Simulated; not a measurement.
# MnZn: spin spirals

Is the ferromagnetic state of MnZn stable against spirals with wavevectors from Γ to M? Methods of the runs shown: PAW.

Computed with an electronic-structure code (DFT, PBEsol, PAW with the program's default frozen-core files, scalar-relativistic, unless a step's input says otherwise).

**1. Starting point**

Symmetry: P-6m2, No. 187, hexagonal system. The conventional cell has a = 2.641 Å, b = 2.641 Å, c = 4.401 Å, α = 90.00°, β = 90.00°, γ = 120.00°. Mn (site symmetry -6m2) is surrounded by 6 Mn at 2.64 Å and 6 Zn at 2.68 Å. Around Zn (site symmetry -6m2) lie 6 Zn at 2.64 Å and 6 Mn at 2.68 Å.

Structure file:

```
Mn Zn
1.0
     2.64149    0.00000    0.00000
    -1.32075    2.28760    0.00000
     0.00000    0.00000    4.40095
Mn Zn
1 1
Direct
  0.66667 0.33333 0.50000
  0.33333 0.66667 0.00000
```

Atoms are numbered in the order of the input: Mn1, Zn2.

**2. Free moments from the typed start, PAW**

input.yaml reads:

```yaml
crystal:
  lattice:
    - [2.6414918477, 0.0, 0.0]
    - [-1.3207459238, 2.287599044, 0.0]
    - [0.0, 0.0, 4.400949]
  atoms:
    - { symbol: Mn, position: [0.6666666667, 0.3333333333, 0.5], spin: 4.0 }
    - { symbol: Zn, position: [0.3333333333, 0.6666666667, 0.0] }
magnetization:
  spin_polarized: true
kpoints:
  mp_grid: { grid: [20, 20, 8] }
scf:
  occupations: { method: fermi_dirac, width: 0.08 }
  lower_state_search: "off"
hamiltonian:
  xc: pbesol
  pseudopotentials: { kind: paw }
output:
  forces: true
  stress: true
  eigenvalues: true
  write_density: true
  write_potential: true
  elf: true
  volumetric_format: npy
```

Launch:

```sh
$ dft run input.yaml --threads 2 --pin off --max-ram 5120MiB --backend cpu --events-out ev --progress --plain --runs-dir out
```

The program printed (excerpt; [...] marks lines left out):

```text
[...]
Pseudopotentials: kind: paw
Pseudopotential: Mn, paw, valence charge 15, recommended cutoff 420 eV (normal)
Pseudopotential: Zn, paw, valence charge 12, recommended cutoff 420 eV (normal)
Functional definition: PBEsol
[...]
Crystal: 2 atoms, lattice volume = 26.594 Å³
Basis set: ecut = 420 eV, 549 PW (Γ), exchange–correlation on 36×36×60 points (8 copies of the dense FFT grid, shifted against one another)
Bands: 20, of which v1, the nominal top of the filled ones, is band 14 counted from 1 (13 counted from 0)
Symmetry: 12 space group operations
Space group: P-6m2 (ITA 187), of the structure as read, at distance tolerance 3.0e-5 Å
Magnetic group: BNS 187.209 (UNI 1439), of the structure as read, at distance tolerance 3.0e-5 Å
k-points: 220 of 3200 (time reversal used)
[...]
Starting moments: Σ|m| = 4 μB on 1 of 2 sites
[...]
SCF iter   1: F=—  HF=-7150.304670 eV  |F-HF|=—  |Δ(HF+E_count)|=         —  Δρ=9.89e-2 (↑4.78e-2 ↓9.89e-2)  dr2=7.43e0  dr2_m=4.51e-1  M=3.101 μB ∫|m|=3.216 μB  β_m=0.30  ethr=3.10e-3  ⟨swp⟩=5.2  Hψ=36918  notcnv=0
[...]
spin-set hold released at iteration 2 (the charge has settled, or the pull on large starting moments outlasts its swing): the magnetisation degrees of freedom join the quasi-Newton model from the next iteration; the mixer history was flushed
[...]
SCF iter  12: F=-7149.243631 eV  HF=-7149.243630 eV  |F-HF|=4.14e-9  |Δ(HF+E_count)|=   1.34e-7  Δρ=5.76e-6 (↑4.72e-6 ↓5.76e-6)  dr2=3.95e-9  dr2_m=5.90e-9  M=2.346 μB ∫|m|=2.516 μB  ethr=3.70e-10  ⟨swp⟩=11.2  Hψ=61760  notcnv=0
[...]
SCF converged after 12 iterations
Magnetization: 2.3460 μB (14.6730 up, 12.3270 down)
Absolute magnetization: 2.5147 μB (∫|ρ↑−ρ↓|, with the PAW one-centre terms)
Spin contamination: 0.0649 ħ² per cell (⟨S²⟩ above its minimum at these occupations)
Per-site moments (μB) at R_I (Å): [(2.3312545392897484, 1.0896153871767986), (-0.03840318298613909, 1.0896153871767986)]
Free energy (F): -7149.243631 eV
[...]
E sigma→0 (E₀):  -7149.222497 eV
Entropy (-TS):   -0.042267 eV (-21.133 meV/atom)
Fermi energy:    14.082133 eV
[...]
--- Forces (eV/Å), atoms counted from 1 ---
  atom   1  Mn     0.00000000    -0.00000000     0.00000000
  atom   2  Zn    -0.00000000     0.00000000     0.00000000
[...]
--- Stress (GPa, compression-positive) ---
       -8.709355      -0.000000       0.000000
       -0.000000      -8.709355       0.000000
        0.000000       0.000000      -8.533208
  P = ⅓ Tr σ = -8.6506 GPa (-86.506 kbar)
--- Band table (eV; the first three rows and the last of 440) ---
  k-point 0 ↑: bands = ["-65.6584", "-34.6032", "-34.3138", "-34.3138", "4.3631", "6.4011", "6.8415", "6.8415", "7.3616", "7.3616", "10.6233", "12.3088", "12.6791", "12.6791", "13.6590", "13.6590", "17.1864", "32.9593", "33.0013", "33.0013"]
[...]
```

Wall time 21 s (2 threads of Arm Neoverse V2, shared host); peak memory 0.51 GiB.

In short: total moment 2.35 μB; site moments Mn1 2.33, Zn2 -0.04 μB; pressure -8.65 GPa; no gap.

Density in a lattice plane of the grid's cell (edges 2.64 and 4.40 Å, at 0.333 of the third edge), which holds Mn.

Ten even steps from '0' (0.20 e/Å³) to '9' (25.20 e/Å³):
```
00000000000000
00000000000000
00000000000000
00000000000000
00000000000000
00000000000000
00000000000000
00000001233200
00000002577410
00000013799520
00000002577410
00000001233200
00000000000000
00000000000000
00000000000000
00000000000000
00000000000000
00000000000000
00000000000000
00000000000000
```
Columns run along the first of these edges and rows up along the second, over one cell in 14 and 20 even steps from the bottom left corner. Atoms in the plane (fractional): Mn at (0.67, 0.50).

ELF in the same plane.

Ten even steps from '0' (0.15) to '9' (0.89):
```
00000001222110
00000011222211
10001112222221
11111111111111
12222110000001
12221000000000
01220001233210
00210014677531
00110036899852
00110147999863
00110036899852
00210014677531
01220001233210
12221000000000
12222110000001
11111111111111
10001112222221
00000011222211
00000001222110
00000001122110
```
Columns run along the first of these edges and rows up along the second, over one cell in 14 and 20 even steps from the bottom left corner. Atoms in the plane (fractional): Mn at (0.67, 0.50).

Both are smooth fields of the valence electrons: close to the nuclei they are not physical.

Spin density (up less down) in a lattice plane of the grid's cell (edges 2.64 and 4.40 Å, at 0.333 of the third edge), which holds Mn.

Ten even steps from '0' (-0.01 e/Å³) to '9' (4.34 e/Å³):
```
00000000000000
00000000000000
00000000000000
00000000000000
00000000000000
00000000000000
00000000011000
00000001233210
00000002587410
00000002699520
00000002587410
00000001233210
00000000011000
00000000000000
00000000000000
00000000000000
00000000000000
00000000000000
00000000000000
00000000000000
```
Columns run along the first of these edges and rows up along the second, over one cell in 14 and 20 even steps from the bottom left corner. Atoms in the plane (fractional): Mn at (0.67, 0.50).

The highest ELF values outside the cores: 0.47 between the atoms, 1.5 Å from Zn.

**3. Spiral at q = 0, PAW**

input.yaml reads:

```yaml
crystal:
  lattice:
    - [2.6414918477, 0.0, 0.0]
    - [-1.3207459238, 2.287599044, 0.0]
    - [0.0, 0.0, 4.400949]
  atoms:
    - { symbol: Mn, position: [0.6666666667, 0.3333333333, 0.5], spin: 2.3, spin_axis: [1.0, 0.0, 0.0] }
    - { symbol: Zn, position: [0.3333333333, 0.6666666667, 0.0] }
magnetization:
  noncollinear: true
  spin_spiral: { q: [0.0, 0.0, 0.0] }
kpoints:
  mp_grid: { grid: [20, 20, 8] }
scf:
  occupations: { method: fermi_dirac, width: 0.08 }
  lower_state_search: "off"
hamiltonian:
  xc: pbesol
  pseudopotentials: { kind: paw }
output:
  eigenvalues: false
```

Launch:

```sh
$ dft run input.yaml --threads 2 --pin off --max-ram 5120MiB --backend cpu --events-out ev --progress --plain --runs-dir out
```

The program printed (excerpt; [...] marks lines left out):

```text
settings of this run that can trade accuracy for cost: output.eigenvalues: false. Do not mix this run's numbers with those of runs without the same settings; the input reference describes each key
[...]
[... 4 set-up lines as earlier in the session ...]
[...]
Crystal: 2 atoms, lattice volume = 26.594 Å³
Basis set: ecut = 420 eV, 549 PW (Γ)
Bands: 36, of which v1, the nominal top of the filled ones, is band 27 counted from 1 (26 counted from 0)
[... 1 set-up line as earlier in the session ...]
k-points: 220 of 3200
Spin spiral: q = (0, 0, 0) of the reciprocal vectors; moments are told in the frame that turns with it, a site's in that at the site
[...]
Starting moments: Σ|m| = 2.3 μB on 1 of 2 sites
[...]
SCF iter  14: F=-7149.243646 eV  HF=-7149.243646 eV  |F-HF|=2.70e-9  |Δ(HF+E_count)|=   4.57e-8  Δρ=4.85e-6  dr2=4.16e-9  dr2_m=1.08e-9  ethr=3.70e-10  |M|=2.35e0 ∫|m|=2.52e0 μB  |m|>n=0.0e0 m-floor=0.0e0 τ_xc=4.5e-10 mc-row=0.0e0  ⟨swp⟩=3.1  Hψ=19639  notcnv=0
[...]
SCF converged after 14 iterations
Magnetization: |M| = 2.3460 μB,  M = (+2.3460, +0.0000, +0.0000) μB
Absolute magnetization: 2.5146 μB (∫|m|, with the PAW one-centre terms)
  site 0: m = (+2.3313, +0.0000, +0.0000) μB, |m| = 2.3313 μB  (R = 1.09 Å)
  site 1: m = (-0.0384, -0.0000, +0.0000) μB, |m| = 0.0384 μB  (R = 1.09 Å)
Free energy (F): -7149.243646 eV
[...]
E sigma→0 (E₀):  -7149.222512 eV
Entropy (-TS):   -0.042267 eV (-21.133 meV/atom)
Fermi energy:    14.082153 eV
[...]
settings of this run that can trade accuracy for cost: output.eigenvalues: false. Do not mix this run's numbers with those of runs without the same settings; the input reference describes each key
```

Run time: 45 s. Hardware: 2 threads of Arm Neoverse V2, shared host; peak memory 0.63 GiB.

Read from it: moment of the cell in the turning frame 2.35 μB; moments (x, y, z) Mn1 (2.33, 0.00, 0.00), Zn2 (-0.04, 0.00, 0.00) μB.

**4. Spiral at 0.2 of the way from Γ to M, PAW**

Edit input.yaml of step 3 so:

```diff
@@ -10,3 +10,3 @@
   noncollinear: true
-  spin_spiral: { q: [0.0, 0.0, 0.0] }
+  spin_spiral: { q: [0.1, 0.0, 0.0] }
 kpoints:
```

Launch:

```sh
$ dft run input.yaml --threads 2 --pin off --max-ram 5120MiB --backend cpu --events-out ev --progress --plain --runs-dir out
```

The program printed (excerpt; [...] marks lines left out):

```text
settings of this run that can trade accuracy for cost: output.eigenvalues: false. Do not mix this run's numbers with those of runs without the same settings; the input reference describes each key
[...]
[... 4 set-up lines as earlier in the session ...]
[...]
Crystal: 2 atoms, lattice volume = 26.594 Å³
Basis set: ecut = 420 eV, 549 PW (Γ)
Bands: 36, of which v1, the nominal top of the filled ones, is band 27 counted from 1 (26 counted from 0)
Symmetry: 4 space group operations
k-points: 555 of 3200
Spin spiral: q = (0.1, 0, 0) of the reciprocal vectors; moments are told in the frame that turns with it, a site's in that at the site
[...]
Starting moments: Σ|m| = 2.3 μB on 1 of 2 sites
[...]
SCF iter  14: F=-7149.265048 eV  HF=-7149.265048 eV  |F-HF|=5.47e-9  |Δ(HF+E_count)|=   1.40e-8  Δρ=9.75e-6  dr2=3.99e-9  dr2_m=8.67e-9  ethr=3.70e-10  |M|=2.42e0 ∫|m|=2.64e0 μB  |m|>n=0.0e0 m-floor=0.0e0 τ_xc=1.3e-2 mc-row=0.0e0  ⟨swp⟩=2.0  Hψ=59518  notcnv=0
[...]
SCF converged after 14 iterations
Magnetization: |M| = 2.4172 μB,  M = (+2.4172, +0.0008, +0.0000) μB
Absolute magnetization: 2.6367 μB (∫|m|, with the PAW one-centre terms)
  site 0: m = (+2.4347, +0.0003, +0.0000) μB, |m| = 2.4347 μB  (R = 1.09 Å)
  site 1: m = (-0.0433, +0.0003, +0.0000) μB, |m| = 0.0433 μB  (R = 1.09 Å)
Free energy (F): -7149.265048 eV
[...]
E sigma→0 (E₀):  -7149.244674 eV
Entropy (-TS):   -0.040747 eV (-20.373 meV/atom)
Fermi energy:    14.060277 eV
[...]
settings of this run that can trade accuracy for cost: output.eigenvalues: false. Do not mix this run's numbers with those of runs without the same settings; the input reference describes each key
```

Run time: 2.1 min. Hardware: 2 threads of Arm Neoverse V2, shared host; peak memory 1.1 GiB.

Read from it: moment of the cell in the turning frame 2.42 μB; moments (x, y, z) Mn1 (2.43, 0.00, 0.00), Zn2 (-0.04, 0.00, 0.00) μB.

**5. Spiral at 0.4 of the way from Γ to M, PAW**

Edit input.yaml of step 4 so:

```diff
@@ -10,3 +10,3 @@
   noncollinear: true
-  spin_spiral: { q: [0.1, 0.0, 0.0] }
+  spin_spiral: { q: [0.2, 0.0, 0.0] }
 kpoints:
```

Launch:

```sh
$ dft run input.yaml --threads 2 --pin off --max-ram 5120MiB --backend cpu --events-out ev --progress --plain --runs-dir out
```

The program printed (excerpt; [...] marks lines left out):

```text
settings of this run that can trade accuracy for cost: output.eigenvalues: false. Do not mix this run's numbers with those of runs without the same settings; the input reference describes each key
[...]
[... 4 set-up lines as earlier in the session ...]
[...]
Crystal: 2 atoms, lattice volume = 26.594 Å³
Basis set: ecut = 420 eV, 549 PW (Γ)
Bands: 36, of which v1, the nominal top of the filled ones, is band 27 counted from 1 (26 counted from 0)
[... 1 set-up line as earlier in the session ...]
k-points: 555 of 3200
Spin spiral: q = (0.2, 0, 0) of the reciprocal vectors; moments are told in the frame that turns with it, a site's in that at the site
[...]
Starting moments: Σ|m| = 2.3 μB on 1 of 2 sites
[...]
SCF iter  14: F=-7149.334283 eV  HF=-7149.334283 eV  |F-HF|=1.12e-9  |Δ(HF+E_count)|=   1.60e-7  Δρ=9.77e-6  dr2=9.22e-9  dr2_m=7.07e-9  ethr=3.44e-10  |M|=2.52e0 ∫|m|=2.82e0 μB  |m|>n=0.0e0 m-floor=0.0e0 τ_xc=2.3e-2 mc-row=0.0e0  ⟨swp⟩=3.0  Hψ=52415  notcnv=0
[...]
SCF converged after 14 iterations
Magnetization: |M| = 2.5192 μB,  M = (+2.5192, +0.0039, +0.0000) μB
Absolute magnetization: 2.8174 μB (∫|m|, with the PAW one-centre terms)
  site 0: m = (+2.5882, +0.0025, +0.0000) μB, |m| = 2.5882 μB  (R = 1.09 Å)
  site 1: m = (-0.0412, -0.0005, +0.0000) μB, |m| = 0.0412 μB  (R = 1.09 Å)
Free energy (F): -7149.334283 eV
[...]
E sigma→0 (E₀):  -7149.317577 eV
Entropy (-TS):   -0.033411 eV (-16.705 meV/atom)
Fermi energy:    14.108602 eV
[...]
settings of this run that can trade accuracy for cost: output.eigenvalues: false. Do not mix this run's numbers with those of runs without the same settings; the input reference describes each key
```

Wall time 2.2 min (2 threads of Arm Neoverse V2, shared host); peak memory 1.1 GiB.

Read from it: moment of the cell in the turning frame 2.52 μB; moments (x, y, z) Mn1 (2.59, 0.00, 0.00), Zn2 (-0.04, 0.00, 0.00) μB.

**6. Spiral at 0.6 of the way from Γ to M, PAW**

Edit input.yaml of step 5 so:

```diff
@@ -10,3 +10,3 @@
   noncollinear: true
-  spin_spiral: { q: [0.2, 0.0, 0.0] }
+  spin_spiral: { q: [0.3, 0.0, 0.0] }
 kpoints:
```

Launch:

```sh
$ dft run input.yaml --threads 2 --pin off --max-ram 5120MiB --backend cpu --events-out ev --progress --plain --runs-dir out
```

The program printed (excerpt; [...] marks lines left out):

```text
settings of this run that can trade accuracy for cost: output.eigenvalues: false. Do not mix this run's numbers with those of runs without the same settings; the input reference describes each key
[...]
[... 4 set-up lines as earlier in the session ...]
[...]
Crystal: 2 atoms, lattice volume = 26.594 Å³
Basis set: ecut = 420 eV, 549 PW (Γ)
Bands: 36, of which v1, the nominal top of the filled ones, is band 27 counted from 1 (26 counted from 0)
[... 1 set-up line as earlier in the session ...]
k-points: 555 of 3200
Spin spiral: q = (0.3, 0, 0) of the reciprocal vectors; moments are told in the frame that turns with it, a site's in that at the site
[...]
Starting moments: Σ|m| = 2.3 μB on 1 of 2 sites
[...]
SCF converged after 15 iterations
an eigenvalue changed by more than its tolerance at an iteration that met the thresholds in force, so the SCF went on 1 time: the last check found none over its tolerance
Magnetization: |M| = 2.5521 μB,  M = (+2.5521, +0.0014, +0.0000) μB
Absolute magnetization: 2.9235 μB (∫|m|, with the PAW one-centre terms)
  site 0: m = (+2.6818, +0.0044, +0.0000) μB, |m| = 2.6818 μB  (R = 1.09 Å)
  site 1: m = (-0.0332, -0.0056, +0.0000) μB, |m| = 0.0336 μB  (R = 1.09 Å)
Free energy (F): -7149.389669 eV
[...]
E sigma→0 (E₀):  -7149.374566 eV
Entropy (-TS):   -0.030208 eV (-15.104 meV/atom)
Fermi energy:    14.193318 eV
[...]
settings of this run that can trade accuracy for cost: output.eigenvalues: false. Do not mix this run's numbers with those of runs without the same settings; the input reference describes each key
```

It took 2.6 min on 2 threads of Arm Neoverse V2, shared host; peak memory 1.2 GiB.

Result: moment of the cell in the turning frame 2.55 μB; moments (x, y, z) Mn1 (2.68, 0.00, 0.00), Zn2 (-0.03, -0.01, 0.00) μB.

**7. Spiral at 0.8 of the way from Γ to M, PAW**

Edit input.yaml of step 6 so:

```diff
@@ -10,3 +10,3 @@
   noncollinear: true
-  spin_spiral: { q: [0.3, 0.0, 0.0] }
+  spin_spiral: { q: [0.4, 0.0, 0.0] }
 kpoints:
```

Launch:

```sh
$ dft run input.yaml --threads 2 --pin off --max-ram 5120MiB --backend cpu --events-out ev --progress --plain --runs-dir out
```

The program printed (excerpt; [...] marks lines left out):

```text
settings of this run that can trade accuracy for cost: output.eigenvalues: false. Do not mix this run's numbers with those of runs without the same settings; the input reference describes each key
[...]
[... 4 set-up lines as earlier in the session ...]
[...]
Crystal: 2 atoms, lattice volume = 26.594 Å³
Basis set: ecut = 420 eV, 549 PW (Γ)
Bands: 36, of which v1, the nominal top of the filled ones, is band 27 counted from 1 (26 counted from 0)
[... 1 set-up line as earlier in the session ...]
k-points: 555 of 3200
Spin spiral: q = (0.4, 0, 0) of the reciprocal vectors; moments are told in the frame that turns with it, a site's in that at the site
[...]
Starting moments: Σ|m| = 2.3 μB on 1 of 2 sites
[...]
SCF iter  14: F=-7149.400533 eV  HF=-7149.400533 eV  |F-HF|=4.90e-9  |Δ(HF+E_count)|=   3.63e-8  Δρ=1.50e-5  dr2=2.23e-8  dr2_m=1.93e-8  ethr=3.70e-10  |M|=2.51e0 ∫|m|=2.95e0 μB  |m|>n=0.0e0 m-floor=0.0e0 τ_xc=1.5e-2 mc-row=0.0e0  ⟨swp⟩=2.9  Hψ=71106  notcnv=0
[...]
SCF converged after 14 iterations
Magnetization: |M| = 2.5114 μB,  M = (+2.5114, -0.0027, +0.0000) μB
Absolute magnetization: 2.9492 μB (∫|m|, with the PAW one-centre terms)
  site 0: m = (+2.7089, +0.0040, +0.0000) μB, |m| = 2.7089 μB  (R = 1.09 Å)
  site 1: m = (-0.0234, -0.0118, +0.0000) μB, |m| = 0.0262 μB  (R = 1.09 Å)
Free energy (F): -7149.400533 eV
[...]
E sigma→0 (E₀):  -7149.383997 eV
Entropy (-TS):   -0.033071 eV (-16.536 meV/atom)
Fermi energy:    14.227930 eV
[...]
settings of this run that can trade accuracy for cost: output.eigenvalues: false. Do not mix this run's numbers with those of runs without the same settings; the input reference describes each key
```

Wall time 2.4 min (2 threads of Arm Neoverse V2, shared host); peak memory 1.2 GiB.

Result: moment of the cell in the turning frame 2.51 μB; moments (x, y, z) Mn1 (2.71, 0.00, 0.00) μB.

**8. Spiral at 1 of the way from Γ to M, PAW**

Edit input.yaml of step 7 so:

```diff
@@ -10,3 +10,3 @@
   noncollinear: true
-  spin_spiral: { q: [0.4, 0.0, 0.0] }
+  spin_spiral: { q: [0.5, 0.0, 0.0] }
 kpoints:
```

Launch:

```sh
$ dft run input.yaml --threads 2 --pin off --max-ram 5120MiB --backend cpu --events-out ev --progress --plain --runs-dir out
```

The program printed (excerpt; [...] marks lines left out):

```text
settings of this run that can trade accuracy for cost: output.eigenvalues: false. Do not mix this run's numbers with those of runs without the same settings; the input reference describes each key
[...]
[... 4 set-up lines as earlier in the session ...]
[...]
Crystal: 2 atoms, lattice volume = 26.594 Å³
Basis set: ecut = 420 eV, 549 PW (Γ)
Bands: 36, of which v1, the nominal top of the filled ones, is band 27 counted from 1 (26 counted from 0)
[... 1 set-up line as earlier in the session ...]
k-points: 555 of 3200
Spin spiral: q = (0.5, 0, 0) of the reciprocal vectors; moments are told in the frame that turns with it, a site's in that at the site
[...]
Starting moments: Σ|m| = 2.3 μB on 1 of 2 sites
[...]
SCF iter  14: F=-7149.396976 eV  HF=-7149.396976 eV  |F-HF|=2.68e-9  |Δ(HF+E_count)|=   2.87e-8  Δρ=5.00e-6  dr2=4.29e-9  dr2_m=2.13e-9  ethr=3.15e-10  |M|=2.45e0 ∫|m|=2.94e0 μB  |m|>n=0.0e0 m-floor=0.0e0 τ_xc=3.0e-3 mc-row=0.0e0  ⟨swp⟩=2.4  Hψ=68870  notcnv=0
[...]
SCF converged after 14 iterations
Magnetization: |M| = 2.4515 μB,  M = (+2.4515, -0.0064, +0.0000) μB
Absolute magnetization: 2.9444 μB (∫|m|, with the PAW one-centre terms)
  site 0: m = (+2.7109, +0.0005, +0.0000) μB, |m| = 2.7109 μB  (R = 1.09 Å)
  site 1: m = (-0.0109, -0.0189, +0.0000) μB, |m| = 0.0218 μB  (R = 1.09 Å)
Free energy (F): -7149.396976 eV
[...]
E sigma→0 (E₀):  -7149.379902 eV
Entropy (-TS):   -0.034147 eV (-17.073 meV/atom)
Fermi energy:    14.230326 eV
[...]
settings of this run that can trade accuracy for cost: output.eigenvalues: false. Do not mix this run's numbers with those of runs without the same settings; the input reference describes each key
```

It took 2.6 min on 2 threads of Arm Neoverse V2, shared host; peak memory 1.2 GiB.

Result: moment of the cell in the turning frame 2.45 μB; moments (x, y, z) Mn1 (2.71, 0.00, 0.00) μB.

**9. All runs together**

Free energies are per magnetic atom (1 in the cell), from each method's spiral at q = 0. Moments are those in the frame that turns with the spiral.

| run | method | energy from the method's reference (meV/magnetic atom) | total moment (μB) | largest site moment (μB) | cycles | time |
| --- | --- | --- | --- | --- | --- | --- |
| 0 of Γ–M, q = (0.000, 0.000, 0.000) | PAW | 0.0 | 2.35 | 2.33 | 14 | 45 s |
| 0.2 of Γ–M, q = (0.100, 0.000, 0.000) | PAW | -21.4 | 2.42 | 2.43 | 14 | 2.1 min |
| 0.4 of Γ–M, q = (0.200, 0.000, 0.000) | PAW | -90.6 | 2.52 | 2.59 | 14 | 2.2 min |
| 0.6 of Γ–M, q = (0.300, 0.000, 0.000) | PAW | -146.0 | 2.55 | 2.68 | 15 | 2.6 min |
| 0.8 of Γ–M, q = (0.400, 0.000, 0.000) | PAW | -156.9 | 2.51 | 2.71 | 14 | 2.4 min |
| 1 of Γ–M, q = (0.500, 0.000, 0.000) | PAW | -153.3 | 2.45 | 2.71 | 14 | 2.6 min |

**10. Outcome**

| quantity | value |
| --- | --- |
| lowest of the spirals run (PAW) | 0.8 of Γ–M, -156.9 meV |
| energy at 1 of Γ–M (PAW) | -153.3 meV |

By PAW a spiral at 0.8 of Γ–M lies 156.9 meV a magnetic atom under q = 0, so at this level and mesh the ferromagnet isn't the lowest state. The moment changes from 2.33 to 2.71 μB on the way, so a model of rigid moments is poor here. The magnetic state is the one reached from the start moments in this cell; it needn't be the ground state. The k mesh (20×20×8) wasn't tested for convergence.
